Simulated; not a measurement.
**Ta2Si: scans of the energy surface**

The task, for Ta2Si: break the symmetry and see whether a relaxation comes back.

Computed with an electronic-structure code (DFT PBEsol, scalar-relativistic, plane waves, PAW, unless a step's input says otherwise).

1 further run of the same task is left out (set aside as unsound or not needed).

### 1 The system as given

It takes space group I4/mcm (No. 140, tetragonal). Conventional cell: a = 6.137 Å, b = 6.137 Å, c = 5.040 Å, α = 90.00°, β = 90.00°, γ = 90.00°. Ta (site symmetry m2m) is surrounded by 4 Si at 2.62 Å and 3 Ta at 2.83 to 2.94 Å. Around Si (site symmetry 422) lie 2 Si at 2.52 Å and 8 Ta at 2.62 Å.

As a file:

```cif
data_structure
_symmetry_space_group_name_H-M 'P 1'
_symmetry_Int_Tables_number 1
_cell_length_a 5.0179
_cell_length_b 5.0179
_cell_length_c 5.0179
_cell_angle_alpha 104.607
_cell_angle_beta 104.607
_cell_angle_gamma 119.712
_cell_volume 94.90
loop_
_atom_site_label
_atom_site_type_symbol
_atom_site_fract_x
_atom_site_fract_y
_atom_site_fract_z
_atom_site_occupancy
Ta1 Ta 0.66307 0.83693 0.50000 1
Ta2 Ta 0.83693 0.33693 0.17387 1
Ta3 Ta 0.33693 0.16307 0.50000 1
Ta4 Ta 0.16307 0.66307 0.82613 1
Si1 Si 0.25000 0.25000 0.00000 1
Si2 Si 0.75000 0.75000 0.00000 1
```

It goes back to an entry of the Materials Project, which need not be the stable form.

This cell was relaxed beforehand with the same method: volume 15.82 Å³/atom, gap on the mesh none (metal).

### 2 Zero of the scan

File input.yaml:

```yaml
crystal:
  lattice:
    - [-3.0683767195, 3.0683767195, 2.5198993614]
    - [3.0683767195, -3.0683767195, 2.5198993614]
    - [3.0683767195, 3.0683767195, -2.5198993614]
  atoms:
    - { symbol: Ta, position: [0.6630661939, 0.8369338061, 0.5] }
    - { symbol: Ta, position: [0.8369338061, 0.3369338061, 0.1738676123] }
    - { symbol: Ta, position: [0.3369338061, 0.1630661939, 0.5] }
    - { symbol: Ta, position: [0.1630661939, 0.6630661939, 0.8261323877] }
    - { symbol: Si, position: [0.25, 0.25, 0.0] }
    - { symbol: Si, position: [0.75, 0.75, 0.0] }
basis:
  ecutwfc: 420
kpoints:
  mp_grid: { grid: [10, 10, 10] }
hamiltonian:
  xc: pbesol
scf:
  occupations: { method: gaussian, width: 0.15 }
output:
  forces: true
  stress: true
  eigenvalues: true
  write_density: true
  write_potential: true
  elf: true
  volumetric_format: npy
```

Launch:

```
$ dft run input.yaml --threads 2 --pin off --max-ram 5120MiB --backend cpu --events-out ev --progress --plain --runs-dir out
```

The program printed (excerpt; [...] marks lines left out):

```text
Warning: RAYON_NUM_THREADS=2 ignored (pool sized by the plan → 2); use --threads N
[...]
Pseudopotentials: kind: paw
Pseudopotential: Ta, paw, valence charge 13, recommended cutoff 420 eV (normal), Ta.paw
Pseudopotential: Si, paw, valence charge 4, recommended cutoff 420 eV (normal), Si.paw
Functional definition: PBEsol
[...]
Crystal: 6 atoms, lattice volume = 94.899 Å³
Basis set: ecut = 420 eV, 1881 PW (Γ), exchange–correlation on 72×72×72 points (8 copies of the dense FFT grid, shifted against one another)
Bands: 36, of which v1, the nominal top of the filled ones, is band 30 counted from 1 (29 counted from 0)
Symmetry: 16 space group operations
Space group: I4/mcm (ITA 140), of the structure as read, at distance tolerance 4.6e-5 Å
[...]
SCF converged after 6 iterations
Free energy (F): -40472.638624 eV
[...]
E sigma→0 (E₀):  -40472.620181 eV
Entropy (-TS):   -0.036886 eV (-6.148 meV/atom)
Fermi energy:    17.696662 eV
[...]
--- Forces (eV/Å), atoms counted from 1 ---
  atom   1  Ta     0.00483166    -0.00483166    -0.00000000
  atom   2  Ta     0.00483166     0.00483166     0.00000000
  atom   3  Ta    -0.00483166     0.00483166    -0.00000000
  atom   4  Ta    -0.00483166    -0.00483166     0.00000000
  atom   5  Si     0.00000000     0.00000000     0.00000000
  atom   6  Si     0.00000000    -0.00000000     0.00000000
[...]
--- Stress (GPa, compression-positive) ---
       -0.009999       0.000000       0.000000
        0.000000      -0.009999      -0.000000
        0.000000       0.000000       0.031380
  P = ⅓ Tr σ = 0.0038 GPa (0.038 kbar)
--- Band table (eV; the first three rows and the last of 102) ---
[...]
```

Run time: 3.7 s. Hardware: 2 threads of AMD EPYC 9R45 (Zen 5), shared host; peak memory 0.58 GiB.

Axes a, b and c in the maps are those of this run's conventional cell (a, b, c = 6.137, 6.137, 5.040 Å).

Density in a lattice plane of the grid's cell (edges 6.14 and 6.14 Å, at 0.000 of the third edge), which holds Ta.

Values in e/Å³, 12 rows by 12 columns:
```
0.35 0.32 0.42 2.35 4.02 2.57 0.42 0.24 0.22 0.23 0.27 0.32
0.29 0.27 0.57 3.90 3.45 4.02 0.57 0.22 0.22 0.35 0.57 0.42
0.37 0.23 0.35 2.05 3.90 2.35 0.37 0.23 0.35 2.05 3.90 2.35
0.57 0.22 0.22 0.35 0.57 0.42 0.29 0.27 0.57 3.90 3.45 4.02
0.42 0.24 0.22 0.23 0.27 0.32 0.35 0.32 0.42 2.35 4.02 2.57
0.33 0.42 0.57 0.37 0.29 0.35 0.39 0.35 0.29 0.37 0.57 0.42
0.42 2.57 4.02 2.35 0.42 0.32 0.35 0.32 0.27 0.23 0.22 0.24
0.57 4.02 3.45 3.90 0.57 0.27 0.29 0.42 0.57 0.35 0.22 0.22
0.37 2.35 3.90 2.05 0.35 0.23 0.37 2.35 3.90 2.05 0.35 0.23
0.29 0.42 0.57 0.35 0.22 0.22 0.57 4.02 3.45 3.90 0.57 0.27
0.35 0.32 0.27 0.23 0.22 0.24 0.42 2.57 4.02 2.35 0.42 0.32
0.39 0.35 0.29 0.37 0.57 0.42 0.33 0.42 0.57 0.37 0.29 0.35
```
Columns run along the first of these edges and rows up along the second, over one cell in 12 and 12 even steps from the bottom left corner. Atoms in the plane (fractional): Ta at (0.84, 0.66), Ta at (0.34, 0.84), Ta at (0.16, 0.34), Ta at (0.66, 0.16).

ELF in the same plane.

Ten even steps from '0' (0.07) to '9' (0.74):
```
776422588863243222345677
665315987896235554433456
554227940287224543111123
244226962597224421356532
124314899994124314899994
224421356532244226962597
224543111123554227940287
235554433456665315987896
243322345677776422588863
432222124677877642122223
236888522467777654322334
269878951356665433445553
278204972245532111134542
279526962244223565312442
149999841342149999841342
223565312442279526962244
532111134542278204972245
665433445553269878951356
777654322234236888522467
877642122223432222124677
```
Columns run along the first of these edges and rows up along the second, over one cell in 24 and 20 even steps from the bottom left corner. Atoms in the plane (fractional): Ta at (0.84, 0.66), Ta at (0.34, 0.84), Ta at (0.16, 0.34), Ta at (0.66, 0.16).

Both are smooth fields of the valence electrons: close to the nuclei they are not physical.

Outside the cores ELF peaks at 0.75 beside Si, off the lines to its neighbours, 1.0 Å from Si; 0.62 in the shell around Si, 1.1 Å from Si; 0.60 between the atoms, 1.8 Å from Ta.

Reference values: F = -40472.6386 eV; pressure 0.00 GPa; largest force 0.007 eV/Å; gap on the mesh none (metal).

### 3 The disturbance

All atoms moved at random, sigma 0.02 Å a component, cell strained at random, sigma 0.01. Displacements in the unstrained cell, with the mean shift removed:

| atom | ux (Å) | uy (Å) | uz (Å) |
| --- | --- | --- | --- |
| Ta1 | 0.015 | -0.017 | -0.010 |
| Ta2 | -0.011 | -0.031 | 0.011 |
| Ta3 | 0.008 | -0.015 | -0.008 |
| Ta4 | -0.019 | 0.019 | -0.012 |
| Si5 | -0.003 | 0.019 | 0.008 |
| Si6 | 0.009 | 0.025 | 0.011 |

Strain (xx, yy, zz, yz, xz, xy; engineering shear): (0.0119, 0.0149, 0.0000, -0.0012, -0.0237, -0.0130).

### 4 The disturbed cell, one point

File input.yaml:

```yaml
crystal:
  lattice:
    - [-3.1547349815, 3.1324426215, 2.5543554028]
    - [3.095005059, -3.1354602904, 2.4852992486]
    - [3.1147470476, 3.0954723564, -2.5580298928]
  atoms:
    - { symbol: Ta, position: [0.6584159429, 0.8375236502, 0.4997775821] }
    - { symbol: Ta, position: [0.8340401684, 0.3372473029, 0.1670450784] }
    - { symbol: Ta, position: [0.3329259599, 0.162897685, 0.4989123754] }
    - { symbol: Ta, position: [0.1637158074, 0.6575804181, 0.826095081] }
    - { symbol: Si, position: [0.2546933069, 0.2511467934, 0.0026401765] }
    - { symbol: Si, position: [0.7562088146, 0.7536041504, 0.0055297066] }
basis:
  ecutwfc: 420
kpoints:
  mp_grid: { grid: [10, 10, 10] }
hamiltonian:
  xc: pbesol
scf:
  occupations: { method: gaussian, width: 0.15 }
output:
  forces: true
  stress: true
  eigenvalues: true
```

Launch:

```
$ dft run input.yaml --threads 2 --pin off --max-ram 5120MiB --backend cpu --events-out ev --progress --plain --runs-dir out
```

The program printed (excerpt; [...] marks lines left out):

```text
Warning: RAYON_NUM_THREADS=2 ignored (pool sized by the plan → 2); use --threads N
[...]
[... 4 set-up lines as earlier in the session ...]
[...]
Crystal: 6 atoms, lattice volume = 97.434 Å³
[...]
  atom   3  Ta     0.09133923     0.32884917     0.07752567
  atom   4  Ta     0.11148447    -0.15443939     0.04319039
  atom   5  Si    -0.11644574    -0.24036167    -0.20805222
  atom   6  Si    -0.12577848    -0.54140765    -0.05376395
[...]
--- Stress (GPa, compression-positive) ---
       -6.811478       1.360331       3.341902
        1.360331      -6.086127       0.132165
        3.341902       0.132165      -3.504629
  P = ⅓ Tr σ = -5.4674 GPa (-54.674 kbar)
--- Band table (eV; the first three rows and the last of 504) ---
[...]
```

It took 23 s on 2 threads of AMD EPYC 9R45 (Zen 5), shared host; peak memory 1.4 GiB.

(Continued in part 2 of 3.)
